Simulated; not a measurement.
# Al2O3: a line through an energy map, part 2 of 2

One line of a two-coordinate grid on Al₂O₃ (P-6m2, No. 187; 5 atoms in the cell): shift of O3 along [0 0 1] is varied, at volume per atom at fixed shape = 8.805 Å³.

DFT LDA+D3(BJ), scalar-relativistic, plane waves, PAW. The steps go on from the part before.

**7. Point (0.00 Å, 8.805 Å³)**

Input file input.yaml:

```yaml
crystal:
  lattice:
    - [2.7444256003, 0.0, 0.0]
    - [-1.3722128002, 2.3767422887, 0.0]
    - [0.0, 0.0, 6.7494099794]
  atoms:
    - { symbol: Al, position: [0.0, 0.0, 0.1965477898] }
    - { symbol: Al, position: [0.0, 0.0, 0.8034522102] }
    - { symbol: O, position: [0.3333333333, 0.6666666667, 0.2931655293] }
    - { symbol: O, position: [0.6666666667, 0.3333333333, 0.0] }
    - { symbol: O, position: [0.3333333333, 0.6666666667, 0.7068344707] }
basis:
  ecutwfc: 520.0
kpoints:
  mp_grid: { grid: [9, 9, 4] }
hamiltonian:
  xc: lda
  pseudopotentials: { kind: paw, paw: { folder: soft_1 } }
  dispersion: d3bj
scf:
  occupations: { method: gaussian, width: 0.05 }
output:
  forces: true
  stress: true
  eigenvalues: true
```

Started as:

```bash
$ dft run input.yaml --threads 1 --pin off --max-ram 2048MiB --backend cpu --events-out ev --progress --plain --runs-dir out
```

Standard output, shortened:

```text
[...]
SCF converged after 7 iterations
Free energy (F): -2699.399305 eV
[...]
E sigma→0 (E₀):  -2699.399305 eV
Fermi energy:    9.622987 eV
[...]
--- Forces (eV/Å), atoms counted from 1 ---
  atom   1  Al     0.00000000     0.00000000    -0.37874746
  atom   2  Al     0.00000000     0.00000000     0.37874746
  atom   3  O     -0.00000000    -0.00000000     1.18773161
  atom   4  O      0.00000000     0.00000000     0.00000000
  atom   5  O     -0.00000000    -0.00000000    -1.18773161
[...]
--- Stress (GPa, compression-positive) ---
       24.230412       0.000000       0.000000
        0.000000      24.230412       0.000000
        0.000000       0.000000      14.696252
  P = ⅓ Tr σ = 21.0524 GPa (210.524 kbar)
--- Band table (eV; the first three rows and the last of 36) ---
  k-point 0: bands = ["-13.2036", "-11.5215", "-10.2923", "0.9491", "3.4818", "4.7049", "4.7049", "5.2381", "5.2381", "5.7711", "5.7711", "6.6925", "12.4126", "14.9734", "16.7284", "19.6602"]
[...]
```

Run time: 7.2 s. Hardware: 1 thread of Arm Neoverse N1, shared host; peak memory 0.31 GiB.

That is 47 meV/atom from the zero.

**8. The run at (0.05 Å, 8.805 Å³)**

input.yaml: that of step 7 with these lines changed.

```diff
@@ -8,5 +8,5 @@
     - { symbol: Al, position: [0.0, 0.0, 0.8034522102] }
-    - { symbol: O, position: [0.3333333333, 0.6666666667, 0.2931655293] }
+    - { symbol: O, position: [0.3333333333, 0.6666666667, 0.3003706389] }
     - { symbol: O, position: [0.6666666667, 0.3333333333, 0.0] }
-    - { symbol: O, position: [0.3333333333, 0.6666666667, 0.7068344707] }
+    - { symbol: O, position: [0.3333333333, 0.6666666667, 0.6996293611] }
 basis:
```

Started as:

```bash
$ dft run input.yaml --threads 1 --pin off --max-ram 2048MiB --backend cpu --events-out ev --progress --plain --runs-dir out
```

Standard output, shortened:

```text
[...]
SCF converged after 7 iterations
Free energy (F): -2699.461785 eV
[...]
E sigma→0 (E₀):  -2699.461785 eV
Fermi energy:    9.525971 eV
[...]
--- Forces (eV/Å), atoms counted from 1 ---
  atom   1  Al     0.00000000     0.00000000     0.55149338
  atom   2  Al     0.00000000     0.00000000    -0.55149338
  atom   3  O      0.00000000     0.00000000     0.09593736
  atom   4  O      0.00000000     0.00000000     0.00000000
  atom   5  O     -0.00000000     0.00000000    -0.09593736
[...]
--- Stress (GPa, compression-positive) ---
       18.661347       0.000000       0.000000
        0.000000      18.661347       0.000000
        0.000000       0.000000      10.022590
  P = ⅓ Tr σ = 15.7818 GPa (157.818 kbar)
--- Band table (eV; the first three rows and the last of 36) ---
  k-point 0: bands = ["-13.2304", "-11.2888", "-10.3397", "0.7697", "3.5162", "4.7146", "4.7146", "5.5638", "5.5638", "5.8083", "5.8083", "6.7796", "12.1578", "14.9981", "16.6867", "20.0514"]
[...]
```

Run time: 7.4 s. Hardware: 1 thread of Arm Neoverse N1, shared host; peak memory 0.31 GiB.

Energy on the map's scale: 34 meV/atom.

**9. Variant: ecutwfc 600 eV**

input.yaml: that of step 8 with these lines changed.

```diff
@@ -12,3 +12,3 @@
 basis:
-  ecutwfc: 520.0
+  ecutwfc: "600 eV"
 kpoints:
@@ -23,3 +23,3 @@
   forces: true
+  eigenvalues: true
   stress: true
-  eigenvalues: true
```

Started as:

```bash
$ dft run input.yaml --threads 1 --pin off --max-ram 2048MiB --backend cpu --events-out ev --progress --plain --runs-dir out
```

Standard output, shortened:

```text
Warning: <dir> the record states the generating functional pbe (its physics header spells it `PBE`), which answers neither for hamiltonian.xc's functional nor for the lda family's — results may be inconsistent (PPs are generated against a specific XC)
[...]
Warning: the engine holds no damping parameters fitted to this dispersion correction and functional, so the run takes those fitted to pbe (hamiltonian.dispersion, under Limitations)
Warning: RAYON_NUM_THREADS=1 ignored (pool sized by the plan → 1); use --threads N
[...]
[... 4 set-up lines as earlier in the session ...]
[...]
Crystal: 5 atoms, lattice volume = 44.025 Å³
Basis set: ecut = 600 eV, 1515 PW (Γ)
Bands: 17, of which v1, the nominal top of the filled ones, is band 12 counted from 1 (11 counted from 0)
[... 2 set-up lines as earlier in the session ...]
k-points: 36 of 324 (time reversal used)
[...]
SCF iter   1: F=—  HF=-2701.813441 eV  |F-HF|=—  |Δ(HF+E_count)|=         —  Δρ=1.30e-1  dr2=6.85e0  ethr=3.10e-3  ⟨swp⟩=6.4  Hψ=3696  notcnv=0
[...]
SCF iter   7: F=-2699.462691 eV  HF=-2699.462691 eV  |F-HF|=1.57e-8  |Δ(HF+E_count)|=   7.29e-7  Δρ=2.11e-5  dr2=6.47e-8  ethr=4.17e-10  ⟨swp⟩=6.0  Hψ=3613  notcnv=0
[...]
SCF converged after 7 iterations
Free energy (F): -2699.462691 eV
[...]
E sigma→0 (E₀):  -2699.462691 eV
Fermi energy:    9.525836 eV
[...]
--- Forces (eV/Å), atoms counted from 1 ---
  atom   1  Al     0.00000000     0.00000000     0.55144197
  atom   2  Al    -0.00000000     0.00000000    -0.55144197
  atom   3  O      0.00000000    -0.00000000     0.09583102
  atom   4  O      0.00000000     0.00000000     0.00000000
  atom   5  O      0.00000000    -0.00000000    -0.09583102
[...]
--- Stress (GPa, compression-positive) ---
       18.653897       0.000000       0.000000
        0.000000      18.653897       0.000000
        0.000000       0.000000      10.019684
  P = ⅓ Tr σ = 15.7758 GPa (157.758 kbar)
--- Band table (eV; the first three rows and the last of 36) ---
  k-point 0: bands = ["-13.2304", "-11.2888", "-10.3398", "0.7697", "3.5161", "4.7145", "4.7145", "5.5637", "5.5637", "5.8082", "5.8082", "6.7795", "12.1576", "14.9977", "16.6864", "20.0511"]
[...]
```

Wall time 8.3 s (1 thread of Arm Neoverse N1, shared host); peak memory 0.32 GiB.

```tsv
run	ending	energy change	pressure (GPa)	gap (eV)	force (eV/Å)	cycles	time
step 8	converged	0	15.8	5.26	0.55	7	7.4 s
variant	converged	-0.2 meV/atom	15.8	5.26	0.55	7	8.3 s
```

Changing the cutoff leaves the energy as it was (-0.2 meV/atom).

**10. Point (0.10 Å, 8.805 Å³)**

input.yaml: that of step 8 with these lines changed.

```diff
@@ -8,5 +8,5 @@
     - { symbol: Al, position: [0.0, 0.0, 0.8034522102] }
-    - { symbol: O, position: [0.3333333333, 0.6666666667, 0.3003706389] }
+    - { symbol: O, position: [0.3333333333, 0.6666666667, 0.3075757484] }
     - { symbol: O, position: [0.6666666667, 0.3333333333, 0.0] }
-    - { symbol: O, position: [0.3333333333, 0.6666666667, 0.6996293611] }
+    - { symbol: O, position: [0.3333333333, 0.6666666667, 0.6924242516] }
 basis:
```

Started as:

```bash
$ dft run input.yaml --threads 1 --pin off --max-ram 2048MiB --backend cpu --events-out ev --progress --plain --runs-dir out
```

Standard output, shortened:

```text
[...]
SCF converged after 7 iterations
Free energy (F): -2699.417867 eV
[...]
E sigma→0 (E₀):  -2699.417867 eV
Fermi energy:    9.459624 eV
[...]
--- Forces (eV/Å), atoms counted from 1 ---
  atom   1  Al     0.00000000     0.00000000     1.47362842
  atom   2  Al     0.00000000     0.00000000    -1.47362842
  atom   3  O      0.00000000    -0.00000000    -0.99908764
  atom   4  O      0.00000000     0.00000000     0.00000000
  atom   5  O      0.00000000     0.00000000     0.99908764
[...]
--- Stress (GPa, compression-positive) ---
       13.822075       0.000000       0.000000
        0.000000      13.822075       0.000000
        0.000000       0.000000       5.230793
  P = ⅓ Tr σ = 10.9583 GPa (109.583 kbar)
--- Band table (eV; the first three rows and the last of 36) ---
  k-point 0: bands = ["-13.2818", "-11.0361", "-10.3316", "0.5892", "3.5386", "4.6116", "4.6116", "5.9067", "5.9067", "5.9893", "5.9893", "6.9073", "11.8888", "15.0126", "16.6193", "20.3776"]
[...]
```

Run time: 7.3 s. Hardware: 1 thread of Arm Neoverse N1, shared host; peak memory 0.31 GiB.

On the map this point reads 43 meV/atom.

**11. Grid point (0.15 Å, 8.805 Å³)**

input.yaml: that of step 10 with these lines changed.

```diff
@@ -8,5 +8,5 @@
     - { symbol: Al, position: [0.0, 0.0, 0.8034522102] }
-    - { symbol: O, position: [0.3333333333, 0.6666666667, 0.3075757484] }
+    - { symbol: O, position: [0.3333333333, 0.6666666667, 0.314780858] }
     - { symbol: O, position: [0.6666666667, 0.3333333333, 0.0] }
-    - { symbol: O, position: [0.3333333333, 0.6666666667, 0.6924242516] }
+    - { symbol: O, position: [0.3333333333, 0.6666666667, 0.685219142] }
 basis:
```

Started as:

```bash
$ dft run input.yaml --threads 1 --pin off --max-ram 2048MiB --backend cpu --events-out ev --progress --plain --runs-dir out
```

Standard output, shortened:

```text
Warning: <dir> the record states the generating functional pbe (its physics header spells it `PBE`), which answers neither for hamiltonian.xc's functional nor for the lda family's — results may be inconsistent (PPs are generated against a specific XC)
[...]
Warning: the engine holds no damping parameters fitted to this dispersion correction and functional, so the run takes those fitted to pbe (hamiltonian.dispersion, under Limitations)
Warning: RAYON_NUM_THREADS=1 ignored (pool sized by the plan → 1); use --threads N
[...]
[... 4 set-up lines as earlier in the session ...]
[...]
Crystal: 5 atoms, lattice volume = 44.025 Å³
Basis set: ecut = 520 eV, 1213 PW (Γ)
Bands: 17, of which v1, the nominal top of the filled ones, is band 12 counted from 1 (11 counted from 0)
[... 2 set-up lines as earlier in the session ...]
k-points: 36 of 324 (time reversal used)
[...]
SCF iter   1: F=—  HF=-2701.230440 eV  |F-HF|=—  |Δ(HF+E_count)|=         —  Δρ=1.19e-1  dr2=5.91e0  ethr=3.10e-3  ⟨swp⟩=6.4  Hψ=3727  notcnv=0
[...]
SCF iter   7: F=-2699.267485 eV  HF=-2699.267485 eV  |F-HF|=2.94e-8  |Δ(HF+E_count)|=   1.10e-6  Δρ=1.59e-5  dr2=6.12e-8  ethr=4.17e-10  ⟨swp⟩=6.5  Hψ=3651  notcnv=0
[...]
SCF converged after 7 iterations
Free energy (F): -2699.267485 eV
[...]
E sigma→0 (E₀):  -2699.267485 eV
Fermi energy:    9.415254 eV
[...]
--- Forces (eV/Å), atoms counted from 1 ---
  atom   1  Al     0.00000000     0.00000000     2.36992457
  atom   2  Al     0.00000000     0.00000000    -2.36992457
  atom   3  O     -0.00000000    -0.00000000    -2.09289659
  atom   4  O      0.00000000     0.00000000     0.00000000
  atom   5  O     -0.00000000    -0.00000000     2.09289659
[...]
--- Stress (GPa, compression-positive) ---
        9.715457       0.000000       0.000000
        0.000000       9.715457       0.000000
        0.000000       0.000000       0.496267
  P = ⅓ Tr σ = 6.6424 GPa (66.424 kbar)
--- Band table (eV; the first three rows and the last of 36) ---
  k-point 0: bands = ["-13.3512", "-10.7649", "-10.2758", "0.4127", "3.5429", "4.4615", "4.4615", "6.2459", "6.2459", "6.2631", "6.2631", "7.0721", "11.6209", "15.0103", "16.5244", "20.5536"]
[...]
```

It took 7.3 s on 1 thread of Arm Neoverse N1, shared host; peak memory 0.31 GiB.

Energy on the map's scale: 73 meV/atom.

**12. What came out**

What follows sums up all 2 parts.

| shift of O3 along [0 0 1], its symmetry partners moved as symmetry demands (measured in the relaxed cell) (Å) | step | energy (meV/atom) | slope (meV/atom per Å) | pressure (GPa) | band gap on the k-mesh (eV) | largest force on an atom (eV/Å) |
| --- | --- | --- | --- | --- | --- | --- |
| −0.15 | 3 | 210 | −1694 | 38.9 | 5.84 | 4.36 |
| −0.10 | 5 | 135 | −1295 | 32.7 | 5.90 | 3.33 |
| −0.05 | 6 | 81 | −883 | 26.7 | 5.80 | 2.27 |
| 0.00 | 7 | 47 | −462 | 21.1 | 5.58 | 1.19 |
| 0.05 | 8 | 34 | −37 | 15.8 | 5.26 | 0.55 |
| 0.10 | 10 | 43 | 389 | 11.0 | 4.86 | 1.47 |
| 0.15 | 11 | 73 | 814 | 6.6 | 4.41 | 2.37 |

Energies count from the relaxed crystal. Slopes come from the forces (and the stress, where the cell changes), not from differences of energies.

```tsv
run	outcome
step 4, run with ecutwfc 51.4 Ry, dispersion d3bjatm (against step 3)	+15.8 meV/atom; the pressure goes from 38.9 to 39.5 GPa
step 9, run with ecutwfc 600 eV (against step 8)	-0.2 meV/atom
```

What this shows: The lowest point of the line is at 0.05 Å, 34 meV/atom from the zero. Energies and slopes round the minimum, fitted together, put the minimum at 0.055 Å, with a curvature of about 8500 meV/atom per Å². The highest point computed, at −0.15 Å, lies 175 meV/atom above the lowest. This is one cut through a surface in two coordinates; the map's lowest point lies off it.

These are semilocal Kohn-Sham gaps, which aren't the measured quantity. Such gaps usually fall short of the measured ones.
